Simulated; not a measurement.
# MoS2 (R3m): one cell, many starting occupations, part 3 of 4

DFT+U has many self-consistent solutions. How far apart do the states of MoS2 (R3m) lie when only the starting occupations change? Cell and atoms stay fixed.

DFT PBE+U (U_eff = 6 eV on Mo d), plane waves, PAW.

## (4) Random orbitals: drawn by pairs, first filling

input.yaml reads:

```yaml
crystal:
  lattice:
    - [1.58149989, 0.91307939, 6.12332821]
    - [-1.58149989, 0.91307939, 6.12332821]
    - [0.0, -3.65231756, 12.24665642]
  atoms:
    - { symbol: Mo, position: [0.0, 0.0, 0.0], spin: 2.0, spin_axis: [0.57735, 0.57735, 0.57735] }
    - { symbol: S, position: [0.7484, 0.7484, 0.3742] }
    - { symbol: S, position: [0.5849, 0.5849, 0.29245] }
    - { symbol: Mo, position: [0.0, 0.0, 0.5], spin: 2.0, spin_axis: [-0.57735, -0.57735, -0.57735] }
    - { symbol: S, position: [0.7484, 0.7484, 0.8742] }
    - { symbol: S, position: [0.5849, 0.5849, 0.79245] }
basis:
  ecutwfc: 420
  ecutrho_ratio: 4
kpoints:
  mp_grid: { grid: [7, 7, 4] }
hamiltonian:
  xc: pbe
  hubbard:
    sites:
      - { site: 0, l: d, u_eff: 6.0, starting_ns: [{ occupation_matrix: s0 }] }
      - { site: 3, l: d, u_eff: 6.0, starting_ns: [{ occupation_matrix: s3 }] }
    occupation_matrices:
      s0:
        spinor_matrix:
          - [[0.58321, 0.0], [0.0, 0.0], [-0.32369, 0.0], [0.0, 0.0], [0.0, 0.0], [0.20615, -0.20615], [0.0, 0.0], [-0.11848, 0.11848], [0.0, 0.0], [0.0, 0.0]]
          - [[0.0, 0.0], [0.02, 0.0], [0.0, 0.0], [0.0, 0.0], [0.0, 0.0], [0.0, 0.0], [0.0, 0.0], [0.0, 0.0], [0.0, 0.0], [0.0, 0.0]]
          - [[-0.32369, 0.0], [0.0, 0.0], [0.20603, 0.0], [0.0, 0.0], [0.0, 0.0], [-0.11848, 0.11848], [0.0, 0.0], [0.06809, -0.06809], [0.0, 0.0], [0.0, 0.0]]
          - [[0.0, 0.0], [0.0, 0.0], [0.0, 0.0], [0.02, 0.0], [0.0, 0.0], [0.0, 0.0], [0.0, 0.0], [0.0, 0.0], [0.0, 0.0], [0.0, 0.0]]
          - [[0.0, 0.0], [0.0, 0.0], [0.0, 0.0], [0.0, 0.0], [0.76924, 0.0], [0.0, 0.0], [0.0, 0.0], [0.0, 0.0], [0.0, 0.0], [0.27424, -0.27424]]
          - [[0.20615, 0.20615], [0.0, 0.0], [-0.11848, -0.11848], [0.0, 0.0], [0.0, 0.0], [0.17091, 0.0], [0.0, 0.0], [-0.08673, 0.0], [0.0, 0.0], [0.0, 0.0]]
          - [[0.0, 0.0], [0.0, 0.0], [0.0, 0.0], [0.0, 0.0], [0.0, 0.0], [0.0, 0.0], [0.02, 0.0], [0.0, 0.0], [0.0, 0.0], [0.0, 0.0]]
          - [[-0.11848, -0.11848], [0.0, 0.0], [0.06809, 0.06809], [0.0, 0.0], [0.0, 0.0], [-0.08673, 0.0], [0.0, 0.0], [0.06985, 0.0], [0.0, 0.0], [0.0, 0.0]]
          - [[0.0, 0.0], [0.0, 0.0], [0.0, 0.0], [0.0, 0.0], [0.0, 0.0], [0.0, 0.0], [0.0, 0.0], [0.0, 0.0], [0.02, 0.0], [0.0, 0.0]]
          - [[0.0, 0.0], [0.0, 0.0], [0.0, 0.0], [0.0, 0.0], [0.27424, 0.27424], [0.0, 0.0], [0.0, 0.0], [0.0, 0.0], [0.0, 0.0], [0.22076, 0.0]]
      s3:
        spinor_matrix:
          - [[0.17091, 0.0], [0.0, 0.0], [-0.08673, 0.0], [0.0, 0.0], [0.0, 0.0], [-0.20615, 0.20615], [0.0, 0.0], [0.11848, -0.11848], [0.0, 0.0], [0.0, 0.0]]
          - [[0.0, 0.0], [0.02, 0.0], [0.0, 0.0], [0.0, 0.0], [0.0, 0.0], [0.0, 0.0], [0.0, 0.0], [0.0, 0.0], [0.0, 0.0], [0.0, 0.0]]
          - [[-0.08673, 0.0], [0.0, 0.0], [0.06985, 0.0], [0.0, 0.0], [0.0, 0.0], [0.11848, -0.11848], [0.0, 0.0], [-0.06809, 0.06809], [0.0, 0.0], [0.0, 0.0]]
          - [[0.0, 0.0], [0.0, 0.0], [0.0, 0.0], [0.02, 0.0], [0.0, 0.0], [0.0, 0.0], [0.0, 0.0], [0.0, 0.0], [0.0, 0.0], [0.0, 0.0]]
          - [[0.0, 0.0], [0.0, 0.0], [0.0, 0.0], [0.0, 0.0], [0.22076, 0.0], [0.0, 0.0], [0.0, 0.0], [0.0, 0.0], [0.0, 0.0], [-0.27424, 0.27424]]
          - [[-0.20615, -0.20615], [0.0, 0.0], [0.11848, 0.11848], [0.0, 0.0], [0.0, 0.0], [0.58321, 0.0], [0.0, 0.0], [-0.32369, 0.0], [0.0, 0.0], [0.0, 0.0]]
          - [[0.0, 0.0], [0.0, 0.0], [0.0, 0.0], [0.0, 0.0], [0.0, 0.0], [0.0, 0.0], [0.02, 0.0], [0.0, 0.0], [0.0, 0.0], [0.0, 0.0]]
          - [[0.11848, 0.11848], [0.0, 0.0], [-0.06809, -0.06809], [0.0, 0.0], [0.0, 0.0], [-0.32369, 0.0], [0.0, 0.0], [0.20603, 0.0], [0.0, 0.0], [0.0, 0.0]]
          - [[0.0, 0.0], [0.0, 0.0], [0.0, 0.0], [0.0, 0.0], [0.0, 0.0], [0.0, 0.0], [0.0, 0.0], [0.0, 0.0], [0.02, 0.0], [0.0, 0.0]]
          - [[0.0, 0.0], [0.0, 0.0], [0.0, 0.0], [0.0, 0.0], [-0.27424, -0.27424], [0.0, 0.0], [0.0, 0.0], [0.0, 0.0], [0.0, 0.0], [0.76924, 0.0]]
    ns_hold: until_converged
scf:
  occupations: { method: gaussian, width: 0.05 }
  lower_state_search: "off"
  max_iter: 150
output:
  forces: true
  stress: true
  eigenvalues: true
  populations: true
  hubbard: { sites: [{ site: 0, l: d }, { site: 3, l: d }] }
magnetization:
  noncollinear: true
  spin_orbit: true
```

The typed matrices are held until the SCF converges, then released. This run includes spin–orbit coupling.

On the command line:

```console
> dft run input.yaml --threads 8 --pin off --max-ram 12288MiB --backend cpu --events-out ev --progress --plain --runs-dir out
```

The program printed:

```text
[... 1 line left out ...]
Warning: RAYON_NUM_THREADS=8 ignored (pool sized by the plan → 8); use --threads N
basis.fft_grid_basis auto: the FFT boxes are laid along the combinations [[1, -1, 0], [0, 1, 0], [-1, -1, 1]] of the cell's own vectors, 3.163, 6.390 and 5.478 Å long. The dense box has 24×45×40 points. Along the cell's own vectors, as sized, it would have 45×45×90, 4.22 times as many. basis.fft_grid_basis: typed keeps the cell's own vectors: state it where this run's energies or levels are differenced outside the engine with another run's, or held beside a run that keeps those vectors.
Mo: projections on atomic orbitals take those of the free atom [Ar 3d10] 4s2 4p6 4d5 5s1, of charge +0.00 (hamiltonian.pseudopotentials.projection_atoms); the dataset's partial waves leave at most 3.4e-8 of an orbital's norm unspanned inside its sphere
S: projections on atomic orbitals take those of the free atom [Ne] 3s2 3p4, of charge +0.00 (hamiltonian.pseudopotentials.projection_atoms); the dataset's partial waves leave at most 1.5e-11 of an orbital's norm unspanned inside its sphere
Engine: dft, aarch64-unknown-linux-gnu
Pseudopotentials: kind: paw_fr
Pseudopotential: Mo, paw_fr, valence charge 14, recommended cutoff 420 eV (normal), Mo.paw#standard-fr
Pseudopotential: S, paw_fr, valence charge 6, recommended cutoff 420 eV (normal), S.paw#standard-fr
Functional definition: PBE
  parameter kappa = 0.804
  parameter beta = 0.06672455060314922
  exchange = pbe_x(kappa = kappa, mu = beta*pi^2/3)
  correlation = pbe_c(beta = beta)
Crystal: 6 atoms, lattice volume = 106.108 Å³
Basis set: ecut = 420 eV, 2045 PW (Γ), FFT grids on a1−a2, a2, −a1−a2+a3, exchange–correlation on 48×90×80 points (8 copies of the dense FFT grid, shifted against one another)
Bands: 64, of which v1, the nominal top of the filled ones, is band 52 counted from 1 (51 counted from 0)
Symmetry: 1 space group operations + 1 with time reversal
Magnetic group: BNS 1.3 (UNI 3), of the structure as read, at distance tolerance 4.7e-5 Å
k-points: 99 of 196 (time reversal used)
Projection manifold: j_resolved (fully-relativistic pseudo-atomic orbitals)
Non-local potential: Mo, projectors of the file, l = 0: 3, l = 1: 4, l = 2: 4, l = 3: 2
Non-local potential: S, projectors of the file, l = 0: 2, l = 1: 4, l = 2: 4
PAW form: soft (Blöchl's): semilocal exchange-correlation on the pseudo side does not see the compensation charge
PAW one-centre angular grid: Mo, 590 points (default); XC on 64 Gauss nodes
PAW one-centre angular grid: S, 110 points (default); XC on 64 Gauss nodes
Initial density: superposition of atomic densities (chi_scale 0.1, normalization cell)
Starting moments: Σ|m| = 4 μB on 2 of 6 sites
Initial wavefunctions: pseudopotential atomic-orbital guess
Functional: x = pbe(κ = 0.804, μ = 0.2195149727645171), c = pbe(β = 0.06672455060314922)
SCF iter   1: F=—  HF=-13511.411694 eV  |F-HF|=—  |Δ(HF+E_count)|=         —  Δρ=1.20e-1  dr2=2.75e1  dr2_m=1.20e0  ethr=3.10e-3  |M|=1.81e-16 ∫|m|=3.26e0 μB  |m|>n=0.0e0 m-floor=0.0e0 τ_xc=1.6e-15 mc-row=0.0e0  β_m=0.30  ⟨swp⟩=6.5  Hψ=30044  notcnv=0  defer=42
preconditioner: auto → Resta (q_TF=auto, 2.423 Å⁻¹)  ε∞=5.6  [insulator: Δε(μ)=0.134 eV  Ē_g=10.071 eV  σ=0.050 eV  W_gap=0.94  n_scr=28 (ndim 8)  ℏωp=21.6 eV  f_vac=0.003  D(μ)=0.05/eV (n_scr^D=0)  ε∞_Penn≈5.6]
spin=Noncollinear: Resta preconditioning applied to the charge; magnetization (m_x, m_y, m_z) channels mix plain (no charge-response kernel on spin).
SCF iter   2: F=—  HF=-13506.406171 eV  |F-HF|=—  |Δ(HF+E_count)|=    5.01e0  Δρ=6.26e-2  dr2=5.58e0  dr2_m=5.42e-1  ethr=3.10e-3  |M|=1.82e-16 ∫|m|=3.35e0 μB  |m|>n=0.0e0 m-floor=0.0e0 τ_xc=1.9e-3 mc-row=0.0e0  β_m=0.30  ⟨swp⟩=3.6  Hψ=13295  notcnv=0  defer=660
preconditioner: auto → Kerker (q_TF=auto, 2.423 Å⁻¹)  [metal: Δε(μ)=0.004 eV  Ē_g=9.191 eV  σ=0.050 eV  W_gap=0.04  n_scr=28 (ndim 8)  ℏωp=21.6 eV  f_vac=0.006  D(μ)=2.64/eV (n_scr^D=14)]
spin=Noncollinear: Kerker preconditioning applied to the charge; magnetization (m_x, m_y, m_z) channels mix plain (no charge-response kernel on spin).
SCF iter   3: F=—  HF=-13505.471710 eV  |F-HF|=—  |Δ(HF+E_count)|=   9.34e-1  Δρ=2.56e-2  dr2=1.04e0  dr2_m=2.47e-1  ethr=3.10e-3  |M|=1.38e-16 ∫|m|=3.42e0 μB  |m|>n=0.0e0 m-floor=0.0e0 τ_xc=3.0e-3 mc-row=0.0e0  β_m=0.30  ⟨swp⟩=4.0  Hψ=13823  notcnv=0  defer=650
SCF iter   4: F=—  HF=-13505.855352 eV  |F-HF|=—  |Δ(HF+E_count)|=   3.84e-1  Δρ=3.44e-2  dr2=2.36e0  dr2_m=1.50e-1  ethr=2.01e-3  |M|=3.45e-16 ∫|m|=3.41e0 μB  |m|>n=0.0e0 m-floor=0.0e0 τ_xc=3.2e-3 mc-row=0.0e0  β_m=0.30  ⟨swp⟩=4.1  Hψ=14132  notcnv=0  defer=612
SCF iter   5: F=—  HF=-13505.461647 eV  |F-HF|=—  |Δ(HF+E_count)|=   3.94e-1  Δρ=9.69e-3  dr2=1.72e-1  dr2_m=6.84e-2  ethr=2.01e-3  |M|=1.53e-16 ∫|m|=3.45e0 μB  |m|>n=0.0e0 m-floor=0.0e0 τ_xc=3.9e-3 mc-row=0.0e0  β_m=1.00  ⟨swp⟩=3.8  Hψ=12386  notcnv=0  defer=614
SCF iter   6: F=—  HF=-13505.489665 eV  |F-HF|=—  |Δ(HF+E_count)|=   2.80e-2  Δρ=2.73e-3  dr2=1.15e-2  dr2_m=1.31e-3  ethr=3.31e-4  |M|=3.67e-16 ∫|m|=3.49e0 μB  |m|>n=0.0e0 m-floor=0.0e0 τ_xc=4.9e-3 mc-row=0.0e0  β_m=1.00  ⟨swp⟩=3.6  Hψ=11860  notcnv=0  defer=622
SCF iter   7: F=—  HF=-13505.491742 eV  |F-HF|=—  |Δ(HF+E_count)|=   2.08e-3  Δρ=1.77e-3  dr2=7.55e-3  dr2_m=6.41e-5  ethr=2.20e-5  |M|=3.22e-16 ∫|m|=3.51e0 μB  |m|>n=0.0e0 m-floor=0.0e0 τ_xc=5.6e-3 mc-row=0.0e0  β_m=1.00  ⟨swp⟩=2.0  Hψ=11029  notcnv=0  defer=622
SCF iter   8: F=—  HF=-13505.491146 eV  |F-HF|=—  |Δ(HF+E_count)|=   5.97e-4  Δρ=9.01e-4  dr2=6.65e-4  dr2_m=1.22e-5  ethr=1.45e-5  |M|=1.83e-16 ∫|m|=3.51e0 μB  |m|>n=0.0e0 m-floor=0.0e0 τ_xc=5.6e-3 mc-row=0.0e0  β_m=1.00  ⟨swp⟩=2.0  Hψ=7991  notcnv=0  defer=622
SCF iter   9: F=—  HF=-13505.491735 eV  |F-HF|=—  |Δ(HF+E_count)|=   5.89e-4  Δρ=4.61e-4  dr2=4.28e-4  dr2_m=8.58e-7  ethr=1.28e-6  |M|=3.54e-16 ∫|m|=3.51e0 μB  |m|>n=0.0e0 m-floor=0.0e0 τ_xc=5.7e-3 mc-row=0.0e0  β_m=0.30  ⟨swp⟩=2.0  Hψ=10880  notcnv=0  defer=622
Mixer restart at iter 9: flushing history
spin-set hold released at iteration 9 (site moments contracting): the magnetisation degrees of freedom join the quasi-Newton model from the next iteration; the mixer history was flushed
[... 23 lines left out ...]
SCF iter  32: F=—  HF=-13513.090210 eV  |F-HF|=—  |Δ(HF+E_count)|=   1.57e-4  Δρ=3.43e-5  dr2=6.73e-7  dr2_m=4.94e-7  ethr=4.30e-11  |M|=2.93e-16 ∫|m|=2.84e0 μB  |m|>n=0.0e0 m-floor=0.0e0 τ_xc=1.2e-2 mc-row=0.0e0  β_m=1.00  ⟨swp⟩=8.1  Hψ=34840  notcnv=0  defer=650
SCF iter  33: F=—  HF=-13513.090236 eV  |F-HF|=—  |Δ(HF+E_count)|=   2.59e-5  Δρ=1.64e-5  dr2=1.84e-7  dr2_m=1.14e-7  ethr=4.30e-11  |M|=1.00e-16 ∫|m|=2.84e0 μB  |m|>n=0.0e0 m-floor=0.0e0 τ_xc=1.2e-2 mc-row=0.0e0  β_m=0.82  ⟨swp⟩=6.4  Hψ=27075  notcnv=0  defer=650
SCF iter  34: F=—  HF=-13513.090274 eV  |F-HF|=—  |Δ(HF+E_count)|=   3.82e-5  Δρ=1.78e-5  dr2=2.40e-7  dr2_m=1.49e-7  ethr=4.30e-11  |M|=5.19e-16 ∫|m|=2.84e0 μB  |m|>n=0.0e0 m-floor=0.0e0 τ_xc=1.3e-2 mc-row=0.0e0  β_m=1.00  ⟨swp⟩=7.7  Hψ=31843  notcnv=0  defer=650
SCF iter  35: F=—  HF=-13513.090283 eV  |F-HF|=—  |Δ(HF+E_count)|=   9.11e-6  Δρ=1.41e-5  dr2=1.40e-7  dr2_m=8.46e-8  ethr=4.30e-11  |M|=1.92e-16 ∫|m|=2.84e0 μB  |m|>n=0.0e0 m-floor=0.0e0 τ_xc=1.3e-2 mc-row=0.0e0  β_m=1.00  ⟨swp⟩=6.3  Hψ=27082  notcnv=0  defer=650
SCF iter  36: F=—  HF=-13513.090289 eV  |F-HF|=—  |Δ(HF+E_count)|=   5.88e-6  Δρ=1.23e-5  dr2=3.53e-8  dr2_m=6.12e-8  ethr=4.30e-11  |M|=1.75e-16 ∫|m|=2.84e0 μB  |m|>n=0.0e0 m-floor=0.0e0 τ_xc=1.3e-2 mc-row=0.0e0  β_m=1.00  ⟨swp⟩=16.7  Hψ=48543  notcnv=0
SCF iter  37: F=—  HF=-13513.090292 eV  |F-HF|=—  |Δ(HF+E_count)|=   3.17e-6  Δρ=6.80e-6  dr2=1.33e-8  dr2_m=1.93e-8  ethr=4.30e-11  |M|=2.56e-16 ∫|m|=2.84e0 μB  |m|>n=0.0e0 m-floor=0.0e0 τ_xc=1.2e-2 mc-row=0.0e0  β_m=1.00  ⟨swp⟩=10.1  Hψ=37505  notcnv=0
SCF iter  38: F=—  HF=-13513.090295 eV  |F-HF|=—  |Δ(HF+E_count)|=   2.38e-6  Δρ=3.74e-6  dr2=4.96e-9  dr2_m=5.38e-9  ethr=2.56e-11  |M|=4.09e-16 ∫|m|=2.84e0 μB  |m|>n=0.0e0 m-floor=0.0e0 τ_xc=1.2e-2 mc-row=0.0e0  β_m=1.00  ⟨swp⟩=10.9  Hψ=39613  notcnv=0
SCF iter  39: F=—  HF=-13513.090295 eV  |F-HF|=—  |Δ(HF+E_count)|=   8.77e-7  Δρ=2.95e-6  dr2=3.66e-9  dr2_m=3.27e-9  ethr=9.53e-12  |M|=5.39e-16 ∫|m|=2.84e0 μB  |m|>n=0.0e0 m-floor=0.0e0 τ_xc=1.2e-2 mc-row=0.0e0  β_m=1.00  ⟨swp⟩=9.8  Hψ=35050  notcnv=0
SCF iter  40: F=—  HF=-13513.090297 eV  |F-HF|=—  |Δ(HF+E_count)|=   1.36e-6  Δρ=2.44e-6  dr2=7.88e-10  dr2_m=2.58e-9  ethr=7.03e-12  |M|=1.86e-16 ∫|m|=2.84e0 μB  |m|>n=0.0e0 m-floor=0.0e0 τ_xc=1.2e-2 mc-row=0.0e0  β_m=1.00  ⟨swp⟩=10.0  Hψ=35593  notcnv=0
SCF iter  41: F=-13513.090298 eV  HF=-13513.090298 eV  |F-HF|=9.91e-8  |Δ(HF+E_count)|=   1.12e-6  Δρ=1.89e-6  dr2=9.80e-11  dr2_m=1.96e-9  ethr=1.51e-12  |M|=1.26e-16 ∫|m|=2.84e0 μB  |m|>n=0.0e0 m-floor=0.0e0 τ_xc=1.2e-2 mc-row=0.0e0  ⟨swp⟩=9.6  Hψ=34660  notcnv=0
WARN: hamiltonian.hubbard: on 2 of 2 specified blocks the occupation matrix of this SCF's result fails the test of the specified filling. At site 0 (sites count from 0 in the list of atoms of the cell that this SCF solves) the least filled combination of the orbitals specified full has occupation 0.691, and the fullest combination of the orbitals specified empty has occupation 0.681; the filling counts as kept where the first is at least 0.75 and exceeds the second by more than 0.25. The same holds at site 3. The state of this SCF's result may not hold the specified filling, though these bounds can also misjudge a state that does. This warning does not say which state is lower in energy, or whether the specified filling is a self-consistent state at all; see hamiltonian.hubbard.sites[].starting_ns, Limitations, and scf.initial_density.shell_occupations in the input reference
SCF 1 converged in 41 iterations: F = -13513.090298 eV  dr2 = 9.80e-11
SCF converged after 41 iterations
Magnetization: |M| = 0.0000 μB,  M = (+0.0000, +0.0000, +0.0000) μB
Absolute magnetization: 2.8423 μB (∫|m|, with the PAW one-centre terms)
Moment direction: turned by 0.6391 rad
  site 0: m = (+0.5030, +0.6930, -0.0071) μB, |m| = 0.8564 μB  (R = 0.98 Å)
  site 1: m = (+0.0389, +0.0535, -0.0004) μB, |m| = 0.0661 μB  (R = 0.98 Å)
  site 2: m = (+0.0395, +0.0544, -0.0008) μB, |m| = 0.0672 μB  (R = 0.98 Å)
  site 3: m = (-0.5030, -0.6930, +0.0071) μB, |m| = 0.8564 μB  (R = 0.98 Å)
  site 4: m = (-0.0389, -0.0535, +0.0004) μB, |m| = 0.0661 μB  (R = 0.98 Å)
  site 5: m = (-0.0395, -0.0544, +0.0008) μB, |m| = 0.0672 μB  (R = 0.98 Å)
Free energy (F): -13513.090298 eV
Harris-Foulkes:  -13513.090298 eV  (|F-HF|=9.91e-8)
Internal energy: -13513.090298 eV  (E = F + TS)
E sigma→0 (E₀):  -13513.090298 eV
Fermi energy:    11.170059 eV
--- Per-component energies (eV) ---
  E_band       = -311.768114
  E_kinetic    = 1323.793853
  E_local      = -4061.944156  (includes V_loc(G=0)·N_el)
  E_nonlocal   = 400.174786
  E_hartree    = 1576.799819
  E_xc         = -760.654035
  E_vxc        = -814.811598  (∫ρ·V_xc dr)
  E_hubbard    = 13.346691  (on-site DFT+U / exact-exchange correction)
  E_vhub       = -4.245945  (the Hubbard potential's part of the band-sum identity)
  E_paw        = -8806.492341  (= ΣΔE_a)
  E_vpaw       = -308.335081  (= ΣTr[D̂ρ^β])
  E_aug_tail   = 0.000075  (compensation charges beyond the density's cutoff)
  E_ewald      = -3198.114990
  E_smearing   = -0.000000  (= −TS)
  E_closure    = -0.000000  (closes the sum)
  Σ components = -13513.090298   (vs F -13513.090298, Δ=0.00e0)
--- Hubbard shell moments (per corrected site; Tr N, ν in electrons; μ in μ_B) ---
  shell 0: Tr N=5.1566  μ_S=(+0.7147, +0.9847, -0.0100)  μ_L=(-0.0096, -0.0079, +0.0003)  μ=(+0.7050, +0.9768, -0.0097)  ν=0.0532 along (+0.587, +0.809, -0.008)
  shell 1: Tr N=5.1566  μ_S=(-0.7147, -0.9847, +0.0100)  μ_L=(+0.0096, +0.0079, -0.0003)  μ=(-0.7050, -0.9768, +0.0097)  ν=0.0532 along (-0.587, -0.809, +0.008)
--- Specified on-site occupations, and those of the state reported ---
  electrons in the specified blocks: 4.2000 specified, 10.3131 found
  site 0 (l=d): largest change of an orbital's occupation 0.6859; electrons 2.1000 specified, 5.1566 found; spectral distance 1.2584
  site 3 (l=d): largest change of an orbital's occupation 0.6859; electrons 2.1000 specified, 5.1566 found; spectral distance 1.2584
--- Forces (eV/Å), atoms counted from 1 ---
  atom   1  Mo    -0.00009245    -0.38094186     0.00027182
  atom   2  S      0.00003876     0.19327557     1.63493844
  atom   3  S      0.00005408     0.18766551    -1.63520998
  atom   4  Mo    -0.00009245    -0.38094186     0.00027182
  atom   5  S      0.00003876     0.19327557     1.63493844
  atom   6  S      0.00005408     0.18766551    -1.63520998
  max |Σ_I F_I| component: 1.57e-6 eV/Å
--- Stress (GPa, compression-positive) ---
       11.972473       0.000233      -0.000067
        0.000089      13.610047       0.016930
       -0.000064       0.016931      17.151613
  P = ⅓ Tr σ = 14.2447 GPa (142.447 kbar)
--- Band table (eV; the first three rows and the last of 99) ---
[... 4 lines left out ...]
Occupation matrices written to <dir>
--- Löwdin populations: 6 sites ---
  site symbol       q [e]
     0     Mo     13.6548
     1      S      6.0696
     2      S      6.0727
     3     Mo     13.6548
     4      S      6.0696
     5      S      6.0727
  spilling = 0.007803 (of n_electrons = 52.000000)
--- Occupation matrices: 2 shells (run DFT+U table (all-electron-ortho-atomic); ε = 2.00e-2, under-converged) ---
  Mo0 d_4D: site group C3v (3m); on the run's cell Cs (m)
  Mo0 d_4D spinor Tr n = 5.1566  λ = 0.290 0.332 0.434 0.439 0.469 0.495 0.504 0.601 0.734 0.859  [z2 0.71 E1/2(0.85)/E1/2(1.00) | xy 1.00 E1/2(0.54)/E1/2(1.00) | 2× yz 0.50 E3/2(0.56)/E1/2(1.00) | x2-y2 0.65 E1/2(0.70)/E1/2(1.00) | 2× yz 0.50 E1/2(0.58)/E1/2(1.00) | x2-y2 0.82 E1/2(0.56)/E1/2(1.00) | xy 0.99 E3/2(0.58)/E1/2(1.00) | z2 0.82 E1/2(0.90)/E1/2(1.00)]
  specified occupation → Mo0 d_4D spinor: matrix, ‖Δ‖_F = 1.4045, Tr Δ = -3.0566, displaced = 2.1434, d_λ = 1.2584; orbital distance = 1.0563
  Mo3 d_4D: site group C3v (3m); on the run's cell Cs (m)
  Mo3 d_4D spinor Tr n = 5.1566  λ = 0.290 0.332 0.434 0.439 0.469 0.495 0.504 0.601 0.734 0.859  [z2 0.71 E1/2(0.85)/E1/2(1.00) | xy 1.00 E1/2(0.54)/E1/2(1.00) | 2× yz 0.50 E3/2(0.56)/E1/2(1.00) | x2-y2 0.65 E1/2(0.70)/E1/2(1.00) | 2× yz 0.50 E1/2(0.58)/E1/2(1.00) | x2-y2 0.82 E1/2(0.56)/E1/2(1.00) | xy 0.99 E3/2(0.58)/E1/2(1.00) | z2 0.82 E1/2(0.90)/E1/2(1.00)]
  specified occupation → Mo3 d_4D spinor: matrix, ‖Δ‖_F = 1.4045, Tr Δ = -3.0566, displaced = 2.1434, d_λ = 1.2584; orbital distance = 1.0563
  Tr n, λ and their labels are of the run-group-symmetrised matrices; stabiliser: 2 of 8 elements of G0×{1,Θ} (closed), max defect 7.2e-16 at τ = 2.8e-2
```

Run time: 5.9 min. Hardware: 8 threads of Arm Neoverse N1, shared host; peak memory 2.4 GiB.

End state: a gap on the mesh of 0.85 eV, pressure 14.2 GPa, moments in spheres Mo1 (0.50, 0.69, -0.01); Mo4 (-0.50, -0.69, 0.01) μB, largest force component 1.64 eV/Å, 1 symmetry operation imposed. The program reports that the typed filling wasn't kept.

The shells' filling, with natural orbitals sorted by occupation:

```tsv
shell	channel	electrons	over 0.8	0.2 to 0.8	under 0.2
Mo 4d (atom 1)	both spins	5.16	1	9	0
```

Spin moments on the atoms, as numbers:

```tsv
atom	x (μB)	y (μB)	z (μB)
Mo1	0.50	0.69	-0.01
S2	0.04	0.05	0.00
S3	0.04	0.05	0.00
Mo4	-0.50	-0.69	0.01
S5	-0.04	-0.05	0.00
S6	-0.04	-0.05	0.00
```

(Part 3 of 4 ends here.)
